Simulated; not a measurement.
# ScAl3: an energy map of one atom and further scans

The task, for ScAl3: map the energy of atom 1 (Sc) over a plane and see what random moves of the atoms cost.

Method: DFT PBEsol, scalar-relativistic, plane waves, PAW.

1 further run of the same task is left out (set aside as unsound or not needed). Runs told in other sessions of the task aren't counted.

**What is known from experiment.**

Q: What is the lattice constant?
A: It is 4.103 Å at room temperature, a value quoted from earlier work [1]. Thermal expansion and zero-point motion make it larger than the static-lattice value, by roughly 0.02 Å.

Q: How stiff is the compound?
A: The bulk modulus is 91.5 ± 1.1 GPa at 298 K, quoted from earlier work on polycrystalline material with slightly more than 25% Sc [1].

Q: How does it expand on heating?
A: Dilatometry on a cast ingot homogenized at 1273 K gives a linear coefficient rising from about 1.55 × 10⁻⁵ /K at 400 K to 2.1 × 10⁻⁵ /K at 1173 K, with fluctuations in the data points [1]. Earlier measurements quoted there gave a constant coefficient from 298 to 1173 K [1].

Q: What is the enthalpy of formation?
A: From the elements at 300 K it is −0.451 eV/atom, also quoted from earlier work [1].

Q: What does the low-temperature heat capacity show?
A: A linear fit of C_P/T against T² gives an electronic coefficient of 1.04 mJ/(mol K²), apparently per mole of atoms rather than of formula units and with electron–phonon enhancement included, for a polycrystalline ingot with under 1% Al₂Sc inclusions [2].

Sources

[1] "A Combined Experimental and First-Principles Based Assessment of Finite-Temperature Thermodynamic Properties of Intermetallic Al3Sc" (2021, doi:10.3390/ma14081837)
[2] "Low temperature features in the heat capacity of unary metals and intermetallics for the example of bulk aluminum and Al$_3$Sc" (2017, arXiv:1701.06999)

The runs below aren't set against these values.

## Step 1: The structure to begin with

The structure is cubic, space group Pm-3m (No. 221). Conventional cell: a = 4.071 Å, b = 4.071 Å, c = 4.071 Å, α = 90.00°, β = 90.00°, γ = 90.00°. Sc (site symmetry m-3m) has 12 Al at 2.88 Å in its first shell of neighbours. Al (site symmetry 4/mmm) is surrounded by 4 Sc at 2.88 Å and 8 Al at 2.88 Å.

As a file:

```
Sc Al
1.0
     4.07130    0.00000    0.00000
     0.00000    4.07130    0.00000
     0.00000    0.00000    4.07130
Sc Al
1 3
Direct
  0.00000 0.00000 0.00000
  0.50000 0.00000 0.50000
  0.00000 0.50000 0.50000
  0.50000 0.50000 0.00000
```

It goes back to an entry of the Materials Project.

This cell was relaxed beforehand with the same method: volume 16.87 Å³/atom, gap on the mesh none (metal).

## Step 2: The reference cell

Reference values: F = -3686.9138 eV; pressure 0.04 GPa; largest force 0.000 eV/Å; gap on the mesh none (metal). It was computed beforehand with the settings of the runs below.

## Step 3: Next: an energy map of one atom

Atom 1 (Sc) is moved by p along (1.000, 0.000, 0.000) and q along (0.000, 1.000, 0.000) (Å), all else fixed; its images in the other cells move with it. Points alike by symmetry are run once.

## Step 4: p = -0.600, q = -0.600

File input.yaml:

```yaml
crystal:
  lattice:
    - [4.0712986161, 0.0, 0.0]
    - [0.0, 4.0712986161, 0.0]
    - [0.0, 0.0, 4.0712986161]
  atoms:
    - { symbol: Sc, position: [-0.147373125, -0.147373125, 0.0] }
    - { symbol: Al, position: [0.5, 0.0, 0.5] }
    - { symbol: Al, position: [0.0, 0.5, 0.5] }
    - { symbol: Al, position: [0.5, 0.5, 0.0] }
basis:
  ecutwfc: 420
kpoints:
  mp_grid: { grid: [12, 12, 12] }
hamiltonian:
  xc: pbesol
scf:
  occupations: { method: gaussian, width: 0.15 }
output:
  forces: true
  stress: true
  eigenvalues: true
```

Launch:

```bash
dft run input.yaml --threads 2 --pin off --max-ram 5120MiB --backend cpu --events-out ev --progress --plain --runs-dir out
```

Log, shortened:

```text
Warning: RAYON_NUM_THREADS=2 ignored (pool sized by the plan → 2); use --threads N
[...]
Pseudopotentials: kind: paw
Pseudopotential: Sc, paw, valence charge 11, recommended cutoff 420 eV (normal), Sc.paw
Pseudopotential: Al, paw, valence charge 3, recommended cutoff 420 eV (normal), Al.paw
Functional definition: PBEsol
[...]
Crystal: 4 atoms, lattice volume = 67.484 Å³
Basis set: ecut = 420 eV, 1357 PW (Γ), exchange–correlation on 60×60×60 points (8 copies of the dense FFT grid, shifted against one another)
Bands: 14, of which v1, the nominal top of the filled ones, is band 10 counted from 1 (9 counted from 0)
Symmetry: 4 space group operations
Space group: Amm2 (ITA 38), of the structure as read, at distance tolerance 4.1e-5 Å
k-points: 301 of 1728 (time reversal used)
[...]
SCF iter   1: F=—  HF=-3682.633147 eV  |F-HF|=—  |Δ(HF+E_count)|=         —  Δρ=3.84e-3  dr2=1.25e-2  ethr=1.77e-3  ⟨swp⟩=5.4  Hψ=23691  notcnv=0
[...]
SCF iter   6: F=-3682.630765 eV  HF=-3682.630765 eV  |F-HF|=3.30e-8  |Δ(HF+E_count)|=   3.15e-7  Δρ=8.74e-6  dr2=6.07e-8  ethr=5.00e-10  ⟨swp⟩=3.0  Hψ=16026  notcnv=0
[...]
SCF converged after 6 iterations
Free energy (F): -3682.630765 eV
[...]
E sigma→0 (E₀):  -3682.621288 eV
Entropy (-TS):   -0.018954 eV (-4.739 meV/atom)
Fermi energy:    9.048104 eV
[...]
--- Forces (eV/Å), atoms counted from 1 ---
  atom   1  Sc     8.43831827     8.43831827     0.00000000
  atom   2  Al    -2.08473548    -0.08190190     0.00000000
  atom   3  Al    -0.08190190    -2.08473548     0.00000000
  atom   4  Al    -6.27161331    -6.27161331     0.00000000
[...]
--- Stress (GPa, compression-positive) ---
       19.946808      16.065795       0.000000
       16.065795      19.946808       0.000000
        0.000000       0.000000      13.194938
  P = ⅓ Tr σ = 17.6962 GPa (176.962 kbar)
--- Band table (eV; the first three rows and the last of 301) ---
  k-point 0: bands = ["-39.2900", "-18.4515", "-18.1229", "-18.0804", "-0.7162", "6.1384", "6.2228", "7.3527", "8.0079", "8.0146", "9.8803", "10.0977", "10.5568", "10.5647"]
[...]
```

Run time: 14 s. Hardware: 2 threads of Arm Neoverse V2, shared host; peak memory 0.59 GiB.

## Step 5: Point p = -0.600, q = 0.000

Changes to input.yaml since step 4:

```diff
@@ -6,3 +6,3 @@
   atoms:
-    - { symbol: Sc, position: [-0.147373125, -0.147373125, 0.0] }
+    - { symbol: Sc, position: [-0.147373125, 0.0, 0.0] }
     - { symbol: Al, position: [0.5, 0.0, 0.5] }
```

Launch:

```bash
dft run input.yaml --threads 2 --pin off --max-ram 5120MiB --backend cpu --events-out ev --progress --plain --runs-dir out
```

Log, shortened:

```text
Warning: RAYON_NUM_THREADS=2 ignored (pool sized by the plan → 2); use --threads N
[...]
[... 4 set-up lines as earlier in the session ...]
[...]
Crystal: 4 atoms, lattice volume = 67.484 Å³
Basis set: ecut = 420 eV, 1357 PW (Γ), exchange–correlation on 60×60×60 points (8 copies of the dense FFT grid, shifted against one another)
Bands: 14, of which v1, the nominal top of the filled ones, is band 10 counted from 1 (9 counted from 0)
Symmetry: 8 space group operations
Space group: P4mm (ITA 99), of the structure as read, at distance tolerance 4.1e-5 Å
k-points: 196 of 1728 (time reversal used)
[...]
SCF iter   1: F=—  HF=-3685.120650 eV  |F-HF|=—  |Δ(HF+E_count)|=         —  Δρ=3.03e-3  dr2=9.96e-3  ethr=1.77e-3  ⟨swp⟩=5.4  Hψ=16178  notcnv=0
[...]
SCF iter   6: F=-3685.117795 eV  HF=-3685.117795 eV  |F-HF|=2.11e-8  |Δ(HF+E_count)|=   3.98e-8  Δρ=7.54e-6  dr2=4.44e-8  ethr=5.00e-10  ⟨swp⟩=5.0  Hψ=11864  notcnv=0
[...]
SCF converged after 6 iterations
Free energy (F): -3685.117795 eV
[...]
E sigma→0 (E₀):  -3685.109358 eV
Entropy (-TS):   -0.016874 eV (-4.219 meV/atom)
Fermi energy:    9.161803 eV
[...]
--- Forces (eV/Å), atoms counted from 1 ---
  atom   1  Sc     6.01028724    -0.00000000     0.00000000
  atom   2  Al    -2.72496265     0.00000000     0.00000000
  atom   3  Al    -0.56036650    -0.00000000     0.00000000
  atom   4  Al    -2.72496265     0.00000000     0.00000000
[...]
--- Stress (GPa, compression-positive) ---
        8.313698       0.000000       0.000000
        0.000000       9.152551       0.000000
        0.000000       0.000000       9.152551
  P = ⅓ Tr σ = 8.8729 GPa (88.729 kbar)
--- Band table (eV; the first three rows and the last of 196) ---
  k-point 0: bands = ["-39.2885", "-18.1648", "-18.1648", "-18.1342", "-0.7523", "6.3828", "6.4346", "7.4202", "7.4202", "8.0377", "10.4147", "10.4438", "10.4640", "10.4640"]
[...]
```

It took 9.6 s on 2 threads of Arm Neoverse V2, shared host; peak memory 0.49 GiB.

## Step 6: p = -0.600, q = -0.300

Changes to input.yaml since step 5:

```diff
@@ -6,3 +6,3 @@
   atoms:
-    - { symbol: Sc, position: [-0.147373125, 0.0, 0.0] }
+    - { symbol: Sc, position: [-0.147373125, -0.0736865625, 0.0] }
     - { symbol: Al, position: [0.5, 0.0, 0.5] }
```

Launch:

```bash
dft run input.yaml --threads 2 --pin off --max-ram 5120MiB --backend cpu --events-out ev --progress --plain --runs-dir out
```

Log, shortened:

```text
Warning: RAYON_NUM_THREADS=2 ignored (pool sized by the plan → 2); use --threads N
[...]
[... 4 set-up lines as earlier in the session ...]
[...]
Crystal: 4 atoms, lattice volume = 67.484 Å³
Basis set: ecut = 420 eV, 1357 PW (Γ), exchange–correlation on 60×60×60 points (8 copies of the dense FFT grid, shifted against one another)
Bands: 14, of which v1, the nominal top of the filled ones, is band 10 counted from 1 (9 counted from 0)
Symmetry: 2 space group operations
Space group: Pm (ITA 6), of the structure as read, at distance tolerance 4.1e-5 Å
k-points: 518 of 1728 (time reversal used)
[...]
SCF iter   1: F=—  HF=-3684.512514 eV  |F-HF|=—  |Δ(HF+E_count)|=         —  Δρ=3.32e-3  dr2=1.13e-2  ethr=1.77e-3  ⟨swp⟩=5.4  Hψ=42854  notcnv=0
[...]
SCF iter   6: F=-3684.509314 eV  HF=-3684.509314 eV  |F-HF|=2.22e-8  |Δ(HF+E_count)|=   1.06e-7  Δρ=7.25e-6  dr2=3.95e-8  ethr=5.00e-10  ⟨swp⟩=5.0  Hψ=31992  notcnv=0
[...]
SCF converged after 6 iterations
Free energy (F): -3684.509314 eV
[...]
E sigma→0 (E₀):  -3684.500610 eV
Entropy (-TS):   -0.017408 eV (-4.352 meV/atom)
Fermi energy:    9.135971 eV
[...]
--- Forces (eV/Å), atoms counted from 1 ---
  atom   1  Sc     6.58593597     4.09849230     0.00000000
  atom   2  Al    -2.55653449    -0.00968274     0.00000000
  atom   3  Al    -0.43470018    -1.02797873     0.00000000
  atom   4  Al    -3.59466808    -3.06080063     0.00000000
[...]
--- Stress (GPa, compression-positive) ---
       11.135390       7.548128       0.000000
        7.548123      12.586276       0.000000
        0.000000       0.000000      10.091095
  P = ⅓ Tr σ = 11.2709 GPa (112.709 kbar)
--- Band table (eV; the first three rows and the last of 518) ---
  k-point 0: bands = ["-39.2730", "-18.2391", "-18.1395", "-18.0915", "-0.7423", "6.3159", "6.3657", "7.4003", "7.5855", "8.0236", "10.1625", "10.2844", "10.5596", "10.6184"]
[...]
```

It took 25 s on 2 threads of Arm Neoverse V2, shared host; peak memory 0.79 GiB.

## Step 7: p = -0.300, q = 0.000

Changes to input.yaml since step 6:

```diff
@@ -6,3 +6,3 @@
   atoms:
-    - { symbol: Sc, position: [-0.147373125, -0.0736865625, 0.0] }
+    - { symbol: Sc, position: [-0.0736865625, 0.0, 0.0] }
     - { symbol: Al, position: [0.5, 0.0, 0.5] }
@@ -22 +22,5 @@
   eigenvalues: true
+  write_density: true
+  write_potential: true
+  elf: true
+  volumetric_format: npy
```

Launch:

```bash
dft run input.yaml --threads 2 --pin off --max-ram 5120MiB --backend cpu --events-out ev --progress --plain --runs-dir out
```

Log, shortened:

```text
Warning: RAYON_NUM_THREADS=2 ignored (pool sized by the plan → 2); use --threads N
[...]
[... 4 set-up lines as earlier in the session ...]
[...]
Crystal: 4 atoms, lattice volume = 67.484 Å³
Basis set: ecut = 420 eV, 1357 PW (Γ), exchange–correlation on 60×60×60 points (8 copies of the dense FFT grid, shifted against one another)
Bands: 14, of which v1, the nominal top of the filled ones, is band 10 counted from 1 (9 counted from 0)
[... 2 set-up lines as earlier in the session ...]
k-points: 196 of 1728 (time reversal used)
[...]
SCF iter   1: F=—  HF=-3686.472447 eV  |F-HF|=—  |Δ(HF+E_count)|=         —  Δρ=2.99e-3  dr2=1.39e-2  ethr=1.77e-3  ⟨swp⟩=5.3  Hψ=16049  notcnv=0
[...]
SCF iter   6: F=-3686.468253 eV  HF=-3686.468253 eV  |F-HF|=5.06e-9  |Δ(HF+E_count)|=   6.22e-9  Δρ=5.84e-6  dr2=1.93e-8  ethr=5.00e-10  ⟨swp⟩=7.5  Hψ=16985  notcnv=0
[...]
SCF converged after 6 iterations
Free energy (F): -3686.468253 eV
[...]
E sigma→0 (E₀):  -3686.460659 eV
Entropy (-TS):   -0.015188 eV (-3.797 meV/atom)
Fermi energy:    9.281098 eV
[...]
--- Forces (eV/Å), atoms counted from 1 ---
  atom   1  Sc     2.98323993    -0.00000000     0.00000000
  atom   2  Al    -1.33863390     0.00000000     0.00000000
  atom   3  Al    -0.30597469     0.00000000     0.00000000
  atom   4  Al    -1.33863390     0.00000000     0.00000000
[...]
--- Stress (GPa, compression-positive) ---
        2.551888       0.000000       0.000000
        0.000000       2.258814       0.000000
        0.000000       0.000000       2.258814
  P = ⅓ Tr σ = 2.3565 GPa (23.565 kbar)
--- Band table (eV; the first three rows and the last of 196) ---
  k-point 0: bands = ["-39.3664", "-18.1877", "-18.1877", "-18.1851", "-0.7666", "6.5808", "6.5907", "7.4715", "7.4715", "7.6587", "10.5074", "10.5631", "10.5631", "10.5703"]
[...]
```

It took 13 s on 2 threads of Arm Neoverse V2, shared host; peak memory 0.5 GiB.

Density in a lattice plane of the grid's cell (edges 4.07 and 4.07 Å, at 0.000 of the third edge), which holds Sc and Al.

Ten even steps from '0' (0.07 e/Å³) to '9' (7.44 e/Å³):
```
853100000000000000247999
631000000000000000125677
210000000000000000012333
000000000000000000000111
000000000000000000000000
000000000000000000000000
000000000000000000000000
000000000000000000000000
000000000000000000000000
000000000000000000000000
000000000000000000000000
000000000000000000000000
000000000000000000000000
000000000000000000000000
000000000000000000000000
000000000000000000000111
210000000000000000012333
631000000000000000125677
853100000000000000247999
963100000000000000257999
```
Columns run along the first of these edges and rows up along the second, over one cell in 24 and 20 even steps from the bottom left corner. Atoms in the plane (fractional): Sc at (0.93, 0.00), Al at (0.50, 0.50).

ELF in the same plane.

Ten even steps from '0' (0.03) to '9' (0.73):
```
699620013455432103798523
998410124566543102699878
985211135677765311368999
542111356788887532124566
110123567888888753211111
011235677776677776421100
123456776432224577654221
344567774100000268876543
455677763001210147987655
556678862002320047998765
455677763001210147987655
344567774100000268876543
123456776432224577654221
011235677776677776421100
110123567888888753211111
542111356788887532124566
985211135677765311368999
998410124566543102699878
699620013455432103798523
489620013444431004896200
```
Columns run along the first of these edges and rows up along the second, over one cell in 24 and 20 even steps from the bottom left corner. Atoms in the plane (fractional): Sc at (0.93, 0.00), Al at (0.50, 0.50).

Both are smooth fields of the valence electrons: close to the nuclei they are not physical.

The highest ELF values outside the cores: 0.74 on the Al–Al line, 1.3 Å from Al.

## Step 8: At p = -0.300, q = -0.300

Changes to input.yaml since step 7:

```diff
@@ -6,3 +6,3 @@
   atoms:
-    - { symbol: Sc, position: [-0.0736865625, 0.0, 0.0] }
+    - { symbol: Sc, position: [-0.0736865625, -0.0736865625, 0.0] }
     - { symbol: Al, position: [0.5, 0.0, 0.5] }
```

Launch:

```bash
dft run input.yaml --threads 2 --pin off --max-ram 5120MiB --backend cpu --events-out ev --progress --plain --runs-dir out
```

Log:

```text
[... 31 lines left out ...]
SCF 1 converged in 6 iterations: F = -3685.984512 eV  dr2 = 3.67e-8
SCF converged after 6 iterations
Free energy (F): -3685.984512 eV
Harris-Foulkes:  -3685.984512 eV  (|F-HF|=3.16e-8)
Internal energy: -3685.968640 eV  (E = F + TS)
E sigma→0 (E₀):  -3685.976576 eV
Entropy (-TS):   -0.015872 eV (-3.968 meV/atom)
Fermi energy:    9.248132 eV
--- Per-component energies (eV) ---
  E_band       = -122.341738
  E_kinetic    = 335.731488
  E_local      = -1019.854308  (includes V_loc(G=0)·N_el)
  E_nonlocal   = 117.808314
  E_hartree    = 396.005836
  E_xc         = -223.807363
  E_vxc        = -219.004494  (∫ρ·V_xc dr)
  E_paw        = -2297.847249  (= ΣΔE_a)
  E_vpaw       = -129.041478  (= ΣTr[D̂ρ^β])
  E_aug_tail   = 0.000001  (compensation charges beyond the density's cutoff)
  E_ewald      = -994.191802
  E_core_change = 0.186442  (= ΣΔE_core)
  E_smearing   = -0.015872  (= −TS)
  E_closure    = 0.000000  (closes the sum)
  Σ components = -3685.984512   (vs F -3685.984512, Δ=0.00e0)
--- Forces (eV/Å), atoms counted from 1 ---
  atom   1  Sc     3.24560118     3.24560118     0.00000000
  atom   2  Al    -1.25695592    -0.23080559     0.00000000
  atom   3  Al    -0.23080559    -1.25695592     0.00000000
  atom   4  Al    -1.75785823    -1.75785823     0.00000000
  max |Σ_I F_I| component: 1.86e-5 eV/Å
--- Stress (GPa, compression-positive) ---
        4.990859       3.521015       0.000000
        3.521015       4.990859       0.000000
        0.000000       0.000000       4.154215
  P = ⅓ Tr σ = 4.7120 GPa (47.120 kbar)
--- Band table (eV; the first three rows and the last of 301) ---
  k-point 0: bands = ["-39.3340", "-18.2019", "-18.1658", "-18.1448", "-0.7603", "6.5025", "6.5192", "7.4487", "7.5964", "7.6703", "10.3807", "10.4206", "10.5887", "10.6680"]
  k-point 1: bands = ["-39.3339", "-18.2017", "-18.1683", "-18.1446", "-0.6955", "6.0185", "6.5524", "7.4696", "7.6711", "7.8921", "10.3604", "10.3809", "10.7725", "10.7911"]
  k-point 2: bands = ["-39.3336", "-18.2012", "-18.1752", "-18.1440", "-0.5027", "5.1198", "6.6992", "7.5174", "7.6713", "8.3243", "10.2253", "10.3182", "10.9640", "11.3751"]
  k-point 300: bands = ["-39.3298", "-18.2280", "-18.1935", "-18.1706", "4.3602", "4.4451", "4.5175", "4.9143", "6.3435", "6.3600", "6.4687", "10.2727", "11.7610", "11.9142"]
```

Wall time 21 s (2 threads of Arm Neoverse V2, shared host); peak memory 0.59 GiB.

Axes a, b and c in the maps are those of this run's conventional cell (a, b, c = 4.071, 5.758, 5.758 Å).

Density in a lattice plane of the grid's cell (edges 5.76 and 5.76 Å, at 0.000 of the third edge), which holds Sc and Al.

Ten even steps from '0' (0.07 e/Å³) to '9' (7.40 e/Å³):
```
995200000000000000000259
996200000000000000000269
753100000000000000000135
210000000000000000000001
000000000000000000000000
000000000000000000000000
000000000000000000000000
000000000000000000000000
000000000012221000000000
000000000136763100000000
000000000259995200000000
000000000269996200000000
000000000135753100000000
000000000001210000000000
000000000000000000000000
000000000000000000000000
000000000000000000000000
000000000000000000000000
221000000000000000000012
763100000000000000000136
```
Columns run along the first of these edges and rows up along the second, over one cell in 24 and 20 even steps from the bottom left corner. Atoms in the plane (fractional): Sc at (0.00, 0.93), Sc at (0.50, 0.43), Al at (0.00, 0.50), Al at (0.50, 1.00).

ELF in the same plane.

Ten even steps from '0' (0.05) to '9' (0.70):
```
149821378500100587312894
049820368741014786302894
899501368876567886310599
874101357777777775310147
221123455555555555432112
445565544332223344556554
678987642100000124678987
126998520002220002589962
101688410158985101488610
410377411699899611477301
100587312894149821378500
014786302894049820368741
567886310599899501368876
777775310147874101357777
555555432112221123455555
223344556554445565544332
000124678987678987642100
220002589962126998520002
985101488610101688410158
899611477301410377411699
```
Columns run along the first of these edges and rows up along the second, over one cell in 24 and 20 even steps from the bottom left corner. Atoms in the plane (fractional): Sc at (0.00, 0.93), Sc at (0.50, 0.43), Al at (0.00, 0.50), Al at (0.50, 1.00).

Both are smooth fields of the valence electrons: close to the nuclei they are not physical.

The highest ELF values outside the cores: 0.75 on the Al–Al line, 1.1 Å from Al.

## Step 9: The scan collected

Energy above the undisturbed cell in eV/cell; points alike by symmetry are filled in, and a dash was not computed:

```csv
p \ q,-0.600,-0.300,0.000,0.300,0.600
-0.600,4.283,2.404,1.796,2.404,4.283
-0.300,2.404,0.929,0.446,0.929,2.404
0.000,1.796,0.446,0.000,0.446,1.796
0.300,2.404,0.929,0.446,0.929,2.404
0.600,4.283,2.404,1.796,2.404,4.283
```

Pressure in GPa:

| p \ q | -0.600 | -0.300 | 0.000 | 0.300 | 0.600 |
| --- | --- | --- | --- | --- | --- |
| -0.600 | 17.7 | 11.3 | 8.9 | 11.3 | 17.7 |
| -0.300 | 11.3 | 4.7 | 2.4 | 4.7 | 11.3 |
| 0.000 | 8.9 | 2.4 | 0.0 | 2.4 | 8.9 |
| 0.300 | 11.3 | 4.7 | 2.4 | 4.7 | 11.3 |
| 0.600 | 17.7 | 11.3 | 8.9 | 11.3 | 17.7 |

## Step 10: Setting up random displacements

All atoms are moved at random with no net shift, in some cells together with a random strain.

[end of part 1 of 2]
